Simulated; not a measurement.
# YAu: a two-dimensional strain map

This session takes YAu and sets out to map the energy over biaxial and axial strain.

Computed with an electronic-structure code (DFT r2SCAN, scalar-relativistic, plane waves, PAW, unless a step's input says otherwise).

### 1 The starting structure

Symmetry: Pm-3m, No. 221, cubic system. The conventional cell has a = 3.559 Å, b = 3.559 Å, c = 3.559 Å, α = 90.00°, β = 90.00°, γ = 90.00°. Y (site symmetry m-3m) is surrounded by 8 Au at 3.08 Å. Au (site symmetry m-3m) has 8 Y at 3.08 Å in its first shell of neighbours.

Structure file:

```
Y Au
1.0
     3.55900    0.00000    0.00000
     0.00000    3.55900    0.00000
     0.00000    0.00000    3.55900
Y Au
1 1
Direct
  0.50000 0.50000 0.50000
  0.00000 0.00000 0.00000
```

The cell is taken as given, not relaxed at this level.

### 2 Zero of energy

The reference gives a free energy of -17025.0833 eV, pressure 2.27 GPa, largest force 0.000 eV/Å and gap on the mesh none (metal). It was computed beforehand with the settings of the runs below.

### 3 Next: a two-dimensional strain map

The cell is strained by p along both x and y and by q along z, with fractional coordinates fixed.

### 4 At p = -0.050, q = -0.050

Input file input.yaml:

```yaml
crystal:
  lattice:
    - [3.38105, 0.0, 0.0]
    - [0.0, 3.38105, 0.0]
    - [0.0, 0.0, 3.38105]
  atoms:
    - { symbol: "Y", position: [0.5, 0.5, 0.5] }
    - { symbol: Au, position: [0.0, 0.0, 0.0] }
basis:
  ecutwfc: 500
kpoints:
  mp_grid: { grid: [14, 14, 14] }
hamiltonian:
  xc: r2scan
scf:
  occupations: { method: gaussian, width: 0.15 }
output:
  forces: true
  stress: true
  eigenvalues: true
```

On the command line:

```
> dft run input.yaml --threads 1 --pin off --max-ram 2560MiB --backend cpu --events-out ev --progress --plain --runs-dir out
```

Output, shortened:

```text
Warning: RAYON_NUM_THREADS=1 ignored (pool sized by the plan → 1); use --threads N
[...]
Pseudopotentials: kind: paw
Pseudopotential: Y, paw, valence charge 11, recommended cutoff 500 eV (meta_gga), Y.paw
Pseudopotential: Au, paw, valence charge 19, recommended cutoff 500 eV (meta_gga), Au.paw
Functional definition: r2SCAN
[...]
Crystal: 2 atoms, lattice volume = 38.650 Å³
Basis set: ecut = 500 eV, 1021 PW (Γ), exchange–correlation on 100×100×100 points (64 copies of the dense FFT grid, shifted against one another)
Bands: 19, of which v1, the nominal top of the filled ones, is band 15 counted from 1 (14 counted from 0)
Symmetry: 48 space group operations
[...]
SCF converged after 7 iterations
Free energy (F): -17024.600755 eV
[...]
E sigma→0 (E₀):  -17024.593433 eV
Entropy (-TS):   -0.014645 eV (-7.322 meV/atom)
Fermi energy:    18.327028 eV
[...]
--- Forces (eV/Å), atoms counted from 1 ---
  atom   1  Y      0.00000000    -0.00000000     0.00000000
  atom   2  Au    -0.00000000     0.00000000    -0.00000000
[...]
--- Stress (GPa, compression-positive) ---
       24.482408      -0.000000       0.000000
        0.000000      24.482408       0.000000
        0.000000       0.000000      24.482408
  P = ⅓ Tr σ = 24.4824 GPa (244.824 kbar)
--- Band table (eV; the first three rows and the last of 120) ---
  k-point 0: bands = ["-90.6589", "-41.4755", "-41.4755", "-41.4755", "-26.0141", "-5.1881", "-5.1881", "-5.1881", "9.4783", "11.2092", "11.2092", "12.9580", "12.9580", "12.9580", "19.5024", "19.5024", "23.7528", "23.7528", "23.7528"]
[...]
```

It took 11 s on 1 thread of Arm Neoverse V2, shared host; peak memory 0.44 GiB.

### 5 Point p = -0.050, q = 0.000

input.yaml, as its differences from that of step 4:

```diff
@@ -4,3 +4,3 @@
     - [0.0, 3.38105, 0.0]
-    - [0.0, 0.0, 3.38105]
+    - [0.0, 0.0, 3.559]
   atoms:
@@ -20 +20,5 @@
   eigenvalues: true
+  write_density: true
+  write_potential: true
+  elf: true
+  volumetric_format: npy
```

On the command line:

```
> dft run input.yaml --threads 1 --pin off --max-ram 2560MiB --backend cpu --events-out ev --progress --plain --runs-dir out
```

Output:

```text
Warning: RAYON_NUM_THREADS=1 ignored (pool sized by the plan → 1); use --threads N
Engine: dft, aarch64-unknown-linux-gnu
[... 4 set-up lines as earlier in the session ...]
  parameter k0 = 0.174
  parameter k1 = 0.065
  parameter a1 = 4.9479
  exchange = r2scan_x(k0 = k0, k1 = k1, a1 = a1)
  correlation = r2scan_c
Crystal: 2 atoms, lattice volume = 40.685 Å³
Basis set: ecut = 500 eV, 1045 PW (Γ), exchange–correlation on 100×100×108 points (64 copies of the dense FFT grid, shifted against one another)
Bands: 19, of which v1, the nominal top of the filled ones, is band 15 counted from 1 (14 counted from 0)
Symmetry: 16 space group operations
Space group: P4/mmm (ITA 123), of the structure as read, at distance tolerance 3.4e-5 Å
k-points: 288 of 2744
Non-local potential: Y, projectors of the file, l = 0: 3, l = 1: 2, l = 2: 2, l = 3: 1
Non-local potential: Au, projectors of the file, l = 0: 3, l = 1: 2, l = 2: 2, l = 3: 1
PAW form: soft (Blöchl's): semilocal exchange-correlation on the pseudo side does not see the compensation charge
PAW frozen core: Y, regenerated for the run's functional (the file was generated under x = pbe(κ = 0.804, μ = 0.2195149727645171), c = pbe(β = 0.06672455060314922))
PAW frozen core: Au, regenerated for the run's functional (the file was generated under x = pbe(κ = 0.804, μ = 0.2195149727645171), c = pbe(β = 0.06672455060314922))
PAW one-centre angular grid: Y, 590 points (default); XC on 160 Gauss nodes
PAW one-centre angular grid: Au, 590 points (default); XC on 160 Gauss nodes
Initial density: superposition of atomic densities (neutral atoms: chi_scale 0, normalization atom), corrected by the library's trained network
Initial wavefunctions: pseudopotential atomic-orbital guess
Functional: x = r2scan, c = r2scan; τ floored in thin density (d = 2e-4 eV/Å³)
SCF iter   1: F=—  HF=-17024.802296 eV  |F-HF|=—  |Δ(HF+E_count)|=         —  Δρ=1.06e-2  dr2=8.86e-2  dr2_τ=2.82e-2  ethr=1.77e-3  ⟨swp⟩=4.3  Hψ=21726  notcnv=0
preconditioner: auto → Kerker (q_TF=auto, 2.593 Å⁻¹)  [metal: Δε(μ)=0.013 eV  Ē_g=13.247 eV  σ=0.150 eV  W_gap=0.05  n_scr=14 (ndim 8)  ℏωp=26.0 eV  f_vac=0.000  D(μ)=0.94/eV (n_scr^D=6)]
SCF iter   2: F=—  HF=-17024.846998 eV  |F-HF|=—  |Δ(HF+E_count)|=   4.47e-2  Δρ=5.27e-3  dr2=2.39e-2  dr2_τ=1.26e-3  ethr=2.95e-4  ⟨swp⟩=2.5  Hψ=10247  notcnv=0  defer=25
SCF iter   3: F=—  HF=-17024.843968 eV  |F-HF|=—  |Δ(HF+E_count)|=   3.03e-3  Δρ=2.10e-3  dr2=2.59e-3  dr2_τ=1.94e-4  ethr=7.98e-5  ⟨swp⟩=2.2  Hψ=7391  notcnv=0  defer=25
SCF iter   4: F=—  HF=-17024.844020 eV  |F-HF|=—  |Δ(HF+E_count)|=   5.19e-5  Δρ=5.37e-4  dr2=1.54e-4  dr2_τ=6.23e-6  ethr=8.64e-6  ⟨swp⟩=2.8  Hψ=9709  notcnv=0  defer=25
SCF iter   5: F=—  HF=-17024.844064 eV  |F-HF|=—  |Δ(HF+E_count)|=   4.41e-5  Δρ=1.35e-4  dr2=4.29e-6  dr2_τ=3.01e-7  ethr=5.15e-7  ⟨swp⟩=2.0  Hψ=8312  notcnv=0  defer=25
SCF iter   6: F=—  HF=-17024.844060 eV  |F-HF|=—  |Δ(HF+E_count)|=   4.28e-6  Δρ=3.15e-5  dr2=4.89e-7  dr2_τ=3.24e-8  ethr=1.43e-8  ⟨swp⟩=2.0  Hψ=9532  notcnv=0  defer=25
SCF iter   7: F=-17024.844060 eV  HF=-17024.844060 eV  |F-HF|=5.11e-9  |Δ(HF+E_count)|=   4.15e-7  Δρ=7.90e-6  dr2=4.00e-8  dr2_τ=4.80e-9  ethr=3.33e-10  ⟨swp⟩=9.4  Hψ=37953  notcnv=0
SCF 1 converged in 7 iterations: F = -17024.844060 eV  dr2 = 4.00e-8
SCF converged after 7 iterations
Free energy (F): -17024.844060 eV
Harris-Foulkes:  -17024.844060 eV  (|F-HF|=5.11e-9)
Internal energy: -17024.833276 eV  (E = F + TS)
E sigma→0 (E₀):  -17024.838668 eV
Entropy (-TS):   -0.010784 eV (-5.392 meV/atom)
Fermi energy:    17.228734 eV
--- Per-component energies (eV) ---
  E_band       = -358.412894
  E_kinetic    = 916.125276
  E_local      = -2601.571134  (includes V_loc(G=0)·N_el)
  E_nonlocal   = 121.228209
  E_hartree    = 1065.312106
  E_xc         = -390.460078
  E_vxc        = -536.016437  (∫ρ·V_xc dr)
  E_paw        = -12571.039787  (= ΣΔE_a)
  E_vpaw       = -422.816617  (= ΣTr[D̂ρ^β])
  E_aug_tail   = 0.000722  (compensation charges beyond the density's cutoff)
  E_vtau       = 34.020485  (kinetic-family band-sum trace: ∫τ·v_τ [+ j·A + Jᵃ·Aᵃ] dr)
  E_ewald      = -3564.098313
  E_core_change = -0.330277  (= ΣΔE_core)
  E_smearing   = -0.010784  (= −TS)
  E_closure    = -0.000000  (closes the sum)
  Σ components = -17024.844060   (vs F -17024.844060, Δ=0.00e0)
--- Forces (eV/Å), atoms counted from 1 ---
  atom   1  Y      0.00000000     0.00000000     0.00000000
  atom   2  Au    -0.00000000     0.00000000     0.00000000
  max |Σ_I F_I| component: 2.23e-29 eV/Å
--- Stress (GPa, compression-positive) ---
       16.279105       0.000000       0.000000
        0.000000      16.279105       0.000000
        0.000000       0.000000      13.765403
  P = ⅓ Tr σ = 15.4412 GPa (154.412 kbar)
--- Band table (eV; the first three rows and the last of 288) ---
  k-point 0: bands = ["-91.5484", "-42.3706", "-42.3536", "-42.3536", "-27.2113", "-6.4407", "-6.3614", "-6.3614", "8.6715", "10.4955", "10.5075", "12.0346", "12.0346", "12.2207", "18.2092", "18.5427", "22.3810", "22.3810", "22.5264"]
  k-point 1: bands = ["-91.5484", "-42.3711", "-42.3535", "-42.3535", "-27.2097", "-6.4621", "-6.3606", "-6.3606", "8.7634", "10.5277", "10.5464", "12.0312", "12.0312", "12.2280", "18.1519", "18.4991", "21.8984", "21.8984", "22.4953"]
  k-point 2: bands = ["-91.5484", "-42.3725", "-42.3534", "-42.3534", "-27.2055", "-6.5216", "-6.3584", "-6.3584", "9.0305", "10.5856", "10.6951", "12.0222", "12.0222", "12.2486", "17.9916", "18.2915", "21.1136", "21.1136", "22.0109"]
  k-point 287: bands = ["-91.5476", "-42.3769", "-42.3696", "-42.3696", "-27.0901", "-6.8181", "-6.8181", "-6.6797", "11.3793", "11.4845", "11.4845", "12.8997", "13.1068", "14.7816", "14.9966", "14.9966", "17.3832", "23.2634", "23.7424"]
```

Run time: 33 s. Hardware: 1 thread of Arm Neoverse V2, shared host; peak memory 0.55 GiB.

Density in a lattice plane of the grid's cell (edges 3.38 and 3.56 Å, at 0.000 of the third edge), which holds Au.

Values in e/Å³, 12 rows by 12 columns:
```
11.46  9.03  4.81  1.52  0.48  0.23  0.19  0.23  0.48  1.52  4.81  9.03
 5.69  4.46  2.17  0.76  0.34  0.20  0.17  0.20  0.34  0.76  2.17  4.46
 1.67  1.31  0.73  0.40  0.24  0.16  0.14  0.16  0.24  0.40  0.73  1.31
 0.43  0.39  0.30  0.22  0.16  0.13  0.12  0.13  0.16  0.22  0.30  0.39
 0.22  0.21  0.18  0.15  0.12  0.10  0.09  0.10  0.12  0.15  0.18  0.21
 0.16  0.16  0.15  0.13  0.11  0.09  0.09  0.09  0.11  0.13  0.15  0.16
 0.22  0.21  0.18  0.15  0.12  0.10  0.09  0.10  0.12  0.15  0.18  0.21
 0.43  0.39  0.30  0.22  0.16  0.13  0.12  0.13  0.16  0.22  0.30  0.39
 1.67  1.31  0.73  0.40  0.24  0.16  0.14  0.16  0.24  0.40  0.73  1.31
 5.69  4.46  2.17  0.76  0.34  0.20  0.17  0.20  0.34  0.76  2.17  4.46
11.46  9.03  4.81  1.52  0.48  0.23  0.19  0.23  0.48  1.52  4.81  9.03
15.12 11.75  6.27  2.03  0.55  0.24  0.19  0.24  0.55  2.03  6.27 11.75
```
Columns run along the first of these edges and rows up along the second, over one cell in 12 and 12 even steps from the bottom left corner. Atoms in the plane (fractional): Au at (0.00, 0.00).

ELF in the same plane.

Ten even steps from ' ' (0.05) to '@' (0.81):
```
@@%%####**++==------------------==++**####%%
######**++++==------------------==++++**####
******++++==----------------------==++++****
**++++++====----==----------==----====++++++
========----======----------======----======
----------======----::::::----======--------
--------======----::......::----======------
--------====--::::..      ..::::--====------
--------------::..          ..::------------
------------::....          ....::----------
--------------::..          ..::------------
--------====--::::..      ..::::--====------
--------======----::......::----======------
----------======----::::::----======--------
========----======----------======----======
**++++++====----==----------==----====++++++
******++++==----------------------==++++****
######**++++==------------------==++++**####
@@%%####**++==------------------==++**####%%
@@@@%%##**++==------------------==++**##%%@@
```
Columns run along the first of these edges and rows up along the second, over one cell in 22 and 20 even steps from the bottom left corner. Atoms in the plane (fractional): Au at (0.00, 0.00).

Both are smooth fields of the valence electrons: close to the nuclei they are not physical.

### 6 At p = -0.050, q = 0.050

input.yaml, as its differences from that of step 5:

```diff
@@ -4,3 +4,3 @@
     - [0.0, 3.38105, 0.0]
-    - [0.0, 0.0, 3.559]
+    - [0.0, 0.0, 3.73695]
   atoms:
@@ -20,5 +20 @@
   eigenvalues: true
-  write_density: true
-  write_potential: true
-  elf: true
-  volumetric_format: npy
```

On the command line:

```
> dft run input.yaml --threads 1 --pin off --max-ram 2560MiB --backend cpu --events-out ev --progress --plain --runs-dir out
```

Output, shortened:

```text
[...]
SCF converged after 7 iterations
Free energy (F): -17024.955795 eV
[...]
E sigma→0 (E₀):  -17024.949788 eV
Entropy (-TS):   -0.012014 eV (-6.007 meV/atom)
Fermi energy:    16.233952 eV
[...]
--- Forces (eV/Å), atoms counted from 1 ---
  atom   1  Y      0.00000000    -0.00000000     0.00000000
  atom   2  Au    -0.00000000     0.00000000     0.00000000
[...]
--- Stress (GPa, compression-positive) ---
       10.154894       0.000000       0.000000
        0.000000      10.154894       0.000000
        0.000000       0.000000       4.224695
  P = ⅓ Tr σ = 8.1782 GPa (81.782 kbar)
--- Band table (eV; the first three rows and the last of 288) ---
  k-point 0: bands = ["-92.3542", "-43.1850", "-43.1484", "-43.1484", "-28.3108", "-7.5661", "-7.4394", "-7.4394", "7.9520", "9.8367", "9.8657", "11.2218", "11.2218", "11.5409", "17.0295", "17.5630", "20.8691", "21.1554", "21.1554"]
[...]
```

Run time: 26 s. Hardware: 1 thread of Arm Neoverse V2, shared host; peak memory 0.57 GiB.

### 7 At p = 0.000, q = -0.050

input.yaml, as its differences from that of step 6:

```diff
@@ -2,5 +2,5 @@
   lattice:
-    - [3.38105, 0.0, 0.0]
-    - [0.0, 3.38105, 0.0]
-    - [0.0, 0.0, 3.73695]
+    - [3.559, 0.0, 0.0]
+    - [0.0, 3.559, 0.0]
+    - [0.0, 0.0, 3.38105]
   atoms:
```

On the command line:

```
> dft run input.yaml --threads 1 --pin off --max-ram 2560MiB --backend cpu --events-out ev --progress --plain --runs-dir out
```

Output, shortened:

```text
[...]
SCF converged after 7 iterations
Free energy (F): -17024.997724 eV
[...]
E sigma→0 (E₀):  -17024.991997 eV
Entropy (-TS):   -0.011455 eV (-5.727 meV/atom)
Fermi energy:    16.184982 eV
[...]
--- Forces (eV/Å), atoms counted from 1 ---
  atom   1  Y      0.00000000    -0.00000000    -0.00000000
  atom   2  Au    -0.00000000     0.00000000     0.00000000
[...]
--- Stress (GPa, compression-positive) ---
        7.044216       0.000000       0.000000
        0.000000       7.044216      -0.000000
        0.000000      -0.000000      10.500124
  P = ⅓ Tr σ = 8.1962 GPa (81.962 kbar)
--- Band table (eV; the first three rows and the last of 288) ---
  k-point 0: bands = ["-92.3961", "-43.2094", "-43.2094", "-43.1905", "-28.3609", "-7.5650", "-7.5650", "-7.4931", "7.9204", "9.8148", "9.8217", "11.1360", "11.3279", "11.3279", "17.1423", "17.5030", "21.0545", "21.2082", "21.2082"]
[...]
```

It took 26 s on 1 thread of Arm Neoverse V2, shared host; peak memory 0.56 GiB.

### 8 p = 0.000, q = 0.050

input.yaml, as its differences from that of step 7:

```diff
@@ -4,3 +4,3 @@
     - [0.0, 3.559, 0.0]
-    - [0.0, 0.0, 3.38105]
+    - [0.0, 0.0, 3.73695]
   atoms:
```

On the command line:

```
> dft run input.yaml --threads 1 --pin off --max-ram 2560MiB --backend cpu --events-out ev --progress --plain --runs-dir out
```

Output, shortened:

```text
[...]
SCF converged after 7 iterations
Free energy (F): -17025.068356 eV
[...]
E sigma→0 (E₀):  -17025.062087 eV
Entropy (-TS):   -0.012539 eV (-6.270 meV/atom)
Fermi energy:    14.335189 eV
[...]
--- Forces (eV/Å), atoms counted from 1 ---
  atom   1  Y      0.00000000     0.00000000     0.00000000
  atom   2  Au     0.00000000     0.00000000     0.00000000
[...]
--- Stress (GPa, compression-positive) ---
       -1.428657       0.000000       0.000000
        0.000000      -1.428657       0.000000
        0.000000       0.000000      -4.265912
  P = ⅓ Tr σ = -2.3744 GPa (-23.744 kbar)
--- Band table (eV; the first three rows and the last of 288) ---
  k-point 0: bands = ["-93.9368", "-44.7499", "-44.7343", "-44.7343", "-30.4791", "-9.6908", "-9.6468", "-9.6468", "6.5917", "8.5556", "8.5665", "9.6992", "9.6992", "9.8369", "15.2751", "15.5279", "18.7903", "18.7903", "18.9145"]
[...]
```

It took 28 s on 1 thread of Arm Neoverse V2, shared host; peak memory 0.6 GiB.

### 9 p = 0.050, q = -0.050

input.yaml, as its differences from that of step 8:

```diff
@@ -2,5 +2,5 @@
   lattice:
-    - [3.559, 0.0, 0.0]
-    - [0.0, 3.559, 0.0]
-    - [0.0, 0.0, 3.73695]
+    - [3.73695, 0.0, 0.0]
+    - [0.0, 3.73695, 0.0]
+    - [0.0, 0.0, 3.38105]
   atoms:
```

On the command line:

```
> dft run input.yaml --threads 1 --pin off --max-ram 2560MiB --backend cpu --events-out ev --progress --plain --runs-dir out
```

Output, shortened:

```text
[...]
SCF converged after 7 iterations
Free energy (F): -17025.018347 eV
[...]
E sigma→0 (E₀):  -17025.011786 eV
Entropy (-TS):   -0.013123 eV (-6.561 meV/atom)
Fermi energy:    14.363789 eV
[...]
--- Forces (eV/Å), atoms counted from 1 ---
  atom   1  Y      0.00000000    -0.00000000     0.00000000
  atom   2  Au    -0.00000000    -0.00000000     0.00000000
[...]
--- Stress (GPa, compression-positive) ---
       -4.546736       0.000000       0.000000
        0.000000      -4.546736       0.000000
        0.000000       0.000000       2.672737
  P = ⅓ Tr σ = -2.1402 GPa (-21.402 kbar)
--- Band table (eV; the first three rows and the last of 288) ---
  k-point 0: bands = ["-93.8938", "-44.7073", "-44.7073", "-44.6745", "-30.4389", "-9.6492", "-9.6492", "-9.5362", "6.6202", "8.5844", "8.5901", "9.5864", "9.9157", "9.9157", "15.0578", "15.7003", "18.7111", "19.0171", "19.0171"]
[...]
```

It took 37 s on 1 thread of Arm Neoverse V2, shared host; peak memory 0.62 GiB.

[end of part 1 of 2]
